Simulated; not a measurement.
# InP: properties of a relaxed candidate

This session takes a relaxed cell of InP and sets out to compute bands, density of states and charges.

Program: an electronic-structure code. Level of theory: DFT PBE, scalar-relativistic, plane waves, PAW. These are calculated values, not measurements.

1 further run of the same task is left out (set aside as unsound or not needed).

## 1. The structure to begin with

Symmetry: P4_2/mnm, No. 136, tetragonal system. Conventional cell: a = 7.277 Å, b = 7.277 Å, c = 4.215 Å, α = 90.00°, β = 90.00°, γ = 90.00°. In (site symmetry m2m) is surrounded by 4 P at 2.56 to 2.61 Å. Around P (site symmetry m2m) lie 4 In at 2.56 to 2.61 Å.

Structure file:

```cif
data_structure
_symmetry_space_group_name_H-M 'P 1'
_symmetry_Int_Tables_number 1
_cell_length_a 7.2773
_cell_length_b 7.2773
_cell_length_c 4.2154
_cell_angle_alpha 90.000
_cell_angle_beta 90.000
_cell_angle_gamma 90.000
_cell_volume 223.25
loop_
_atom_site_label
_atom_site_type_symbol
_atom_site_fract_x
_atom_site_fract_y
_atom_site_fract_z
_atom_site_occupancy
In1 In 0.67811 0.67811 0.00000 1
In2 In 0.82189 0.17811 0.50000 1
In3 In 0.32189 0.32189 0.00000 1
In4 In 0.17811 0.82189 0.50000 1
P1 P 0.81948 0.81948 0.50000 1
P2 P 0.68052 0.31948 0.00000 1
P3 P 0.18052 0.18052 0.50000 1
P4 P 0.31948 0.68052 0.00000 1
```

It is the end of an earlier relaxation with the same method, from a generated guess; it is a trial structure. At a tolerance of 0.02 Å it has space group P4_2/mnm (No. 136); it has 27.91 Å³/atom, an uncorrected energy of -0.19 eV/atom over the elements.

## 2. Static run: bands, density of states and charges

File input.yaml:

```yaml
crystal:
  lattice:
    - [7.2773308887, 0.0, 0.0]
    - [0.0, 7.2773308887, 0.0]
    - [0.0, 0.0, 4.2154266266]
  atoms:
    - { symbol: In, position: [0.6781100202, 0.6781100202, 0.0] }
    - { symbol: In, position: [0.8218899798, 0.1781100202, 0.5] }
    - { symbol: In, position: [0.3218899798, 0.3218899798, 0.0] }
    - { symbol: In, position: [0.1781100202, 0.8218899798, 0.5] }
    - { symbol: P, position: [0.8194791505, 0.8194791505, 0.5] }
    - { symbol: P, position: [0.6805208495, 0.3194791505, 0.0] }
    - { symbol: P, position: [0.1805208495, 0.1805208495, 0.5] }
    - { symbol: P, position: [0.3194791505, 0.6805208495, 0.0] }
basis:
  ecutwfc: 420
kpoints:
  mp_grid: { grid: [6, 6, 8] }
  band_path:
    path:
      - [[0.0, 0.0, 0.0], [0.0, 0.5, 0.0], [0.5, 0.5, 0.0], [0.0, 0.0, 0.0], [0.0, 0.0, 0.5], [0.0, 0.5, 0.5], [0.5, 0.5, 0.5], [0.0, 0.0, 0.5]]
      - [[0.0, 0.5, 0.0], [0.0, 0.5, 0.5]]
      - [[0.5, 0.5, 0.0], [0.5, 0.5, 0.5]]
    npoints: 14
hamiltonian:
  xc: pbe
scf:
  occupations: { method: gaussian, width: 0.02 }
  n_extra_bands: 20
output:
  forces: true
  stress: true
  eigenvalues: true
  populations: true
  dos: { projected: true, de: 0.02, nscf_kmesh: { grid: [9, 9, 12] } }
  bader: true
  write_density: true
  write_potential: true
  elf: true
  volumetric_format: npy
```

The run is started by

```console
> dft run input.yaml --threads 1 --pin off --max-ram 2560MiB --backend cpu --events-out ev --progress --plain --runs-dir out
```

Output:

```text
Warning: RAYON_NUM_THREADS=1 ignored (pool sized by the plan → 1); use --threads N
scf.n_extra_bands = 20 over 36 filled bands (N_el = 72.0): the run solves 56 bands
Engine: dft, x86_64-unknown-linux-gnu
Pseudopotentials: kind: paw
Pseudopotential: In, paw, valence charge 13, recommended cutoff 420 eV (normal), In.paw
Pseudopotential: P, paw, valence charge 5, recommended cutoff 420 eV (normal), P.paw
Functional definition: PBE
  parameter kappa = 0.804
  parameter beta = 0.06672455060314922
  exchange = pbe_x(kappa = kappa, mu = beta*pi^2/3)
  correlation = pbe_c(beta = beta)
Crystal: 8 atoms, lattice volume = 223.247 Å³
Basis set: ecut = 420 eV, 4311 PW (Γ), exchange–correlation on 100×100×60 points (8 copies of the dense FFT grid, shifted against one another)
Bands: 56, of which v1, the nominal top of the filled ones, is band 36 counted from 1 (35 counted from 0)
Symmetry: 16 space group operations
Space group: P42/mnm (ITA 136), of the structure as read, at distance tolerance 6.1e-5 Å
k-points: 50 of 288
Non-local potential: In, projectors of the file, l = 0: 2, l = 1: 2, l = 2: 2, l = 3: 2
Non-local potential: P, projectors of the file, l = 0: 2, l = 1: 2, l = 2: 2
PAW form: soft (Blöchl's): semilocal exchange-correlation on the pseudo side does not see the compensation charge
PAW one-centre angular grid: In, 590 points (default); XC on 64 Gauss nodes
PAW one-centre angular grid: P, 110 points (default); XC on 64 Gauss nodes
Initial density: superposition of atomic densities (neutral atoms: chi_scale 0, normalization atom), corrected by the library's trained network
Initial wavefunctions: pseudopotential atomic-orbital guess
Functional: x = pbe(κ = 0.804, μ = 0.2195149727645171), c = pbe(β = 0.06672455060314922)
SCF iter   1: F=—  HF=-25415.575574 eV  |F-HF|=—  |Δ(HF+E_count)|=         —  Δρ=1.65e-3  dr2=1.23e-2  ethr=1.77e-3  ⟨swp⟩=8.7  Hψ=14824  notcnv=0  defer=155
preconditioner: auto → Resta (q_TF=auto, 2.259 Å⁻¹)  ε∞=2.9  [insulator: Δε(μ)=0.557 eV  Ē_g=15.204 eV  σ=0.020 eV  W_gap=1.00  n_scr=38 (ndim 8)  ℏωp=21.1 eV  f_vac=0.073  D(μ)=0.00/eV (n_scr^D=0)  ε∞_Penn≈2.9]
SCF iter   2: F=—  HF=-25415.565789 eV  |F-HF|=—  |Δ(HF+E_count)|=   9.79e-3  Δρ=8.67e-4  dr2=1.63e-3  ethr=1.71e-5  ⟨swp⟩=2.8  Hψ=5482  notcnv=0  defer=718
SCF iter   3: F=—  HF=-25415.565763 eV  |F-HF|=—  |Δ(HF+E_count)|=   2.60e-5  Δρ=2.87e-4  dr2=2.72e-4  ethr=2.27e-6  ⟨swp⟩=3.0  Hψ=4009  notcnv=0  defer=718
SCF iter   4: F=—  HF=-25415.565893 eV  |F-HF|=—  |Δ(HF+E_count)|=   1.30e-4  Δρ=9.57e-5  dr2=3.35e-5  ethr=3.78e-7  ⟨swp⟩=2.0  Hψ=2777  notcnv=0  defer=718
SCF iter   5: F=—  HF=-25415.565739 eV  |F-HF|=—  |Δ(HF+E_count)|=   1.53e-4  Δρ=1.64e-5  dr2=1.02e-6  ethr=4.65e-8  ⟨swp⟩=2.0  Hψ=2884  notcnv=0  defer=718
SCF iter   6: F=-25415.565741 eV  HF=-25415.565741 eV  |F-HF|=9.87e-8  |Δ(HF+E_count)|=   1.75e-6  Δρ=5.07e-6  dr2=6.66e-8  ethr=1.39e-10  ⟨swp⟩=19.2  Hψ=24793  notcnv=0
SCF 1 converged in 6 iterations: F = -25415.565741 eV  dr2 = 6.66e-8
  Residual-converged pass: ⟨swp⟩=1.1  Hψ=3004  notcnv=0  max |occ|·‖R‖ = 7.1e-9 eV (tolerance 1.0e-8 eV)  dr2=6.66e-8  dr2_onsite=5.17e-9  max |Δocc| = 8.0e-99
NSCF: frozen V_eff on 129 k-points
NSCF: frozen V_eff on 105 k-points
SCF converged after 6 iterations
Free energy (F): -25415.565741 eV
Harris-Foulkes:  -25415.565741 eV  (|F-HF|=9.87e-8)
Internal energy: -25415.565741 eV  (E = F + TS)
E sigma→0 (E₀):  -25415.565741 eV
Fermi energy:    6.049800 eV
--- Per-component energies (eV) ---
  E_band       = -285.348796
  E_kinetic    = 1248.316980
  E_local      = -6013.767136  (includes V_loc(G=0)·N_el)
  E_nonlocal   = 1605.324307
  E_hartree    = 2379.594168
  E_xc         = -1103.656299
  E_vxc        = -635.710742  (∫ρ·V_xc dr)
  E_paw        = -18900.364514  (= ΣΔE_a)
  E_vpaw       = -1248.709733  (= ΣTr[D̂ρ^β])
  E_aug_tail   = 0.000114  (compensation charges beyond the density's cutoff)
  E_ewald      = -4631.013361
  E_smearing   = -0.000000  (= −TS)
  E_closure    = -0.000000  (closes the sum)
  Σ components = -25415.565741   (vs F -25415.565741, Δ=0.00e0)
--- Forces (eV/Å), atoms counted from 1 ---
  atom   1  In    -0.00143266    -0.00143266     0.00000000
  atom   2  In     0.00143266    -0.00143266     0.00000000
  atom   3  In     0.00143266     0.00143266     0.00000000
  atom   4  In    -0.00143266     0.00143266     0.00000000
  atom   5  P      0.00330855     0.00330855     0.00000000
  atom   6  P     -0.00330855     0.00330855     0.00000000
  atom   7  P     -0.00330855    -0.00330855     0.00000000
  atom   8  P      0.00330855    -0.00330855     0.00000000
  max |Σ_I F_I| component: 2.60e-18 eV/Å
--- Stress (GPa, compression-positive) ---
       -0.017002       0.000000       0.000000
        0.000000      -0.017002       0.000000
        0.000000       0.000000       0.013988
  P = ⅓ Tr σ = -0.0067 GPa (-0.067 kbar)
--- Band table (eV; the first three rows and the last of 50) ---
  k-point 0: bands = ["-8.4210", "-8.4054", "-8.4054", "-8.3121", "-8.2971", "-8.2859", "-8.2859", "-8.2665", "-8.2598", "-8.2598", "-8.2490", "-8.2433", "-8.2269", "-8.2102", "-8.1842", "-8.1648", "-8.1648", "-8.1496", "-8.1463", "-8.1463", "-5.2900", "-3.7722", "-3.7722", "-3.4770", "-0.2407", "1.4182", "1.4182", "2.3246", "3.4979", "3.6898", "4.8546", "4.8546", "5.5645", "5.7046", "5.7622", "5.7622", "6.3370", "7.4406", "7.5763", "7.5763", "9.3235", "9.9818", "9.9818", "10.3407", "10.4733", "11.2651", "11.5567", "11.5567", "12.3141", "12.3755", "12.3755", "12.5571", "13.0203", "13.5483", "13.7361", "14.4371"]
  k-point 1: bands = ["-8.4163", "-8.4098", "-8.4098", "-8.3242", "-8.2888", "-8.2788", "-8.2788", "-8.2640", "-8.2578", "-8.2578", "-8.2528", "-8.2394", "-8.2246", "-8.2120", "-8.1856", "-8.1701", "-8.1701", "-8.1537", "-8.1429", "-8.1429", "-5.1871", "-3.6884", "-3.6884", "-3.4569", "-0.1493", "1.3893", "1.3893", "2.4368", "3.1476", "3.4020", "4.3417", "4.3417", "4.5983", "5.4552", "5.6449", "5.6449", "7.3053", "8.0526", "8.0526", "8.2073", "8.7502", "10.3759", "10.3759", "10.5674", "10.7632", "11.3579", "11.3579", "11.6751", "11.9394", "12.2739", "12.2753", "12.2753", "12.4133", "13.3141", "14.3201", "15.2067"]
  k-point 2: bands = ["-8.4219", "-8.4219", "-8.4090", "-8.3519", "-8.2713", "-8.2642", "-8.2642", "-8.2570", "-8.2543", "-8.2503", "-8.2503", "-8.2297", "-8.2213", "-8.2173", "-8.1883", "-8.1796", "-8.1796", "-8.1641", "-8.1370", "-8.1370", "-4.8926", "-3.4620", "-3.4620", "-3.4530", "0.1211", "1.1925", "1.1925", "2.3173", "2.7636", "3.0621", "3.2976", "3.7261", "3.7261", "5.1152", "5.2768", "5.2768", "7.9960", "8.4881", "8.6402", "8.6402", "9.3338", "10.7195", "10.9660", "10.9660", "11.2985", "11.4898", "11.4898", "11.5427", "11.7715", "11.9997", "12.2699", "12.2699", "12.6231", "12.8402", "14.6928", "14.9060"]
  k-point 49: bands = ["-8.4467", "-8.4467", "-8.3999", "-8.3999", "-8.2496", "-8.2496", "-8.2448", "-8.2448", "-8.2372", "-8.2372", "-8.2272", "-8.2272", "-8.2230", "-8.2230", "-8.1905", "-8.1905", "-8.1712", "-8.1712", "-8.1331", "-8.1331", "-3.8851", "-3.8851", "-3.1239", "-3.1239", "0.3526", "0.3526", "0.4052", "0.4052", "3.4300", "3.4300", "4.3706", "4.3706", "4.4780", "4.4780", "4.4851", "4.4851", "7.0784", "7.0784", "8.3219", "8.3219", "8.4381", "8.4381", "9.7682", "9.7682", "12.0718", "12.0718", "12.2116", "12.2116", "12.3671", "12.3671", "13.2707", "13.2707", "15.5150", "15.5150", "15.6990", "15.6990"]
--- Löwdin populations: 8 sites ---
  site symbol       q [e]
     0     In     12.6717
     1     In     12.6717
     2     In     12.6717
     3     In     12.6717
     4      P      5.2825
     5      P      5.2825
     6      P      5.2825
     7      P      5.2825
  spilling = 0.002547 (of n_electrons = 72.000000)
--- Bader charges: 8 sites ---
  site symbol  charge [e]  shift [e]
     0     In      0.8930     0.0028
     1     In      0.8930     0.0028
     2     In      0.8930     0.0028
     3     In      0.8930     0.0028
     4      P     -0.8930     0.0028
     5      P     -0.8930     0.0028
     6      P     -0.8930     0.0028
     7      P     -0.8930     0.0028
  estimated error of the sums over rays = 4.3e-4 e
```

Wall time 2.4 min (1 thread of Intel Xeon 6975P-C (Granite Rapids), shared host); peak memory 1.1 GiB.

Per atom:

```
atom  Löwdin electrons  Bader charge (e)  Bader volume (Å³)
 In1             12.67             +0.89               23.8
 In2             12.67             +0.89               23.8
 In3             12.67             +0.89               23.8
 In4             12.67             +0.89               23.8
  P5              5.28             -0.89               32.0
  P6              5.28             -0.89               32.0
  P7              5.28             -0.89               32.0
  P8              5.28             -0.89               32.0
```

The Löwdin counts miss 0.18 of the 72 electrons, which the atomic orbitals do not span, so they are no charges.

From bands.tsv, the levels nearest the gap at the path's corners, in eV from the valence-band top:

```
point  band 33  band 34  band 35  band 36  band 37  band 38  band 39  band 40
    Γ    -0.20    -0.06     0.00     0.00     0.57     1.68     1.81     1.81
    X    -0.76    -0.76    -0.51    -0.51     1.99     1.99     2.21     2.21
    M    -1.05    -1.05    -0.95    -0.95     2.03     2.03     2.60     2.60
    Γ    -0.20    -0.06     0.00     0.00     0.57     1.68     1.81     1.81
    Z    -1.68    -1.68    -1.63    -1.63     2.71     2.71     3.56     3.56
    R    -1.51    -1.51    -0.93    -0.93     2.18     2.18     2.76     2.76
    A    -1.29    -1.29    -1.28    -1.28     1.31     1.31     2.56     2.56
    Z    -1.68    -1.68    -1.63    -1.63     2.71     2.71     3.56     3.56
    X    -0.76    -0.76    -0.51    -0.51     1.99     1.99     2.21     2.21
    R    -1.51    -1.51    -0.93    -0.93     2.18     2.18     2.76     2.76
    M    -1.05    -1.05    -0.95    -0.95     2.03     2.03     2.60     2.60
    A    -1.29    -1.29    -1.28    -1.28     1.31     1.31     2.56     2.56
```

Highest filled and lowest empty level along the path:

```
distance (1/Å)  highest filled (eV)  lowest empty (eV)
          0.00                 0.00               0.57
          0.12                -0.07               1.12
          0.25                -0.23               1.70
          0.37                -0.41               1.96
          0.49                -0.52               1.91
          0.62                -0.64               1.77
          0.74                -0.83               1.87
          0.86                -0.95               2.03
          1.04                -0.62               1.62
          1.21                -0.18               1.49
          1.39                 0.00               0.91
          1.58                -0.04               1.06
          1.79                -0.36               2.17
          2.01                -0.97               2.25
          2.22                -1.63               2.71
          2.34                -1.52               2.72
          2.47                -1.23               2.52
          2.59                -0.97               2.23
          2.71                -0.95               2.17
          2.84                -1.06               1.92
          2.96                -1.22               1.51
          3.08                -1.28               1.31
          3.26                -1.33               1.66
          3.43                -1.48               2.35
          3.61                -1.61               2.71
          3.75                -0.54               2.03
          3.96                -0.90               2.57
          4.17                -1.04               2.50
          4.39                -0.94               2.20
          4.54                -1.02               2.24
          4.76                -0.97               2.44
          4.97                -1.02               1.71
          5.18                -1.28               1.31
```

States per cell in windows of 1 eV, from dos.tsv and pdos.tsv (zero at the valence-band top):

```csv
from,to,total,In 5s,In 5p,P 3s,P 3p
-8,-7,0.00,0.00,0.00,0.00,0.00
-7,-6,0.00,0.00,0.00,0.00,0.00
-6,-5,3.10,1.40,0.16,0.07,1.43
-5,-4,3.02,1.12,0.21,0.26,1.39
-4,-3,2.24,0.37,0.49,0.18,1.17
-3,-2,4.45,0.21,1.32,0.12,2.74
-2,-1,7.46,0.16,1.84,0.09,5.28
-1,0,3.73,0.04,0.61,0.03,2.98
0,1,0.01,0.00,0.00,0.00,0.01
1,2,1.20,0.36,0.32,0.22,0.25
2,3,5.30,1.47,1.39,0.59,1.48
3,4,4.95,0.73,2.16,0.43,1.08
4,5,5.91,0.29,3.26,0.28,1.12
5,6,5.60,0.23,2.65,0.18,1.18
```

A further 48 or so states lie below the table's range.

Density in a lattice plane of the grid's cell (edges 7.28 and 7.28 Å, at 0.000 of the third edge), which holds In and P.

Ten even steps from ' ' (0.01 e/Å³) to '@' (10.94 e/Å³):
```
                                                
                                                
                                                
                                                
                              ::==--..          
                            ..++@@%%--          
                            ..++@@%%--          
                              ::--::..          
                                                
                                                
                                                
            ..::--::                            
            --%%@@++..                          
            --%%@@++..                          
            ..--==::                            
                                                
                                                
                                                
                                                
                                                
```
Columns run along the first of these edges and rows up along the second, over one cell in 24 and 20 even steps from the bottom left corner. Atoms in the plane (fractional): In at (0.68, 0.68), In at (0.32, 0.32), P at (0.68, 0.32), P at (0.32, 0.68).

ELF in the same plane.

Ten even steps from ' ' (0.00) to '@' (0.89):
```
                                                
        ..::::--------::................        
      ..--++**####****++--::::::::::::::..      
    ..--**##%%%%%%%%%%%%++::::----::::::::..    
    ..==##%%%%==--##@@@@**::::::....::::::..    
    ::++##%%==    --@@@@**::::      ..--::::..  
    ::++##%%==    --@@@@++::::      ..--::::..  
    ::++##%%@@%%##%%%%##==::::::....::::::::    
    ..==**%%@@@@@@@@##==::::::::::::::::::..    
      ::==++****++++==::..::==++++****++==::    
      ..::::::::::::::::::==##@@@@@@@@%%**==..  
      ::::::::....::::::==##%%%%##%%@@%%##++::  
    ..::::--..      ::::++@@@@--    ==%%##++::  
    ..::::--..      ::::**@@@@--    ==%%##++::  
      ..::::::....::::::**@@@@##--==%%%%##==..  
      ..::::::::----::::++%%%%%%%%%%%%##**--..  
        ..::::::::::::::--++****####**++--..    
          ................::--------::::..      
                                                
                                                
```
Columns run along the first of these edges and rows up along the second, over one cell in 24 and 20 even steps from the bottom left corner. Atoms in the plane (fractional): In at (0.68, 0.68), In at (0.32, 0.32), P at (0.68, 0.32), P at (0.32, 0.68).

Both are smooth fields of the valence electrons: close to the nuclei they are not physical.

The highest ELF values outside the cores: 0.90 in the shell around P, 0.7 Å from P; 0.90 on the P–In line, 0.8 Å from P.

[end of part 1 of 2]
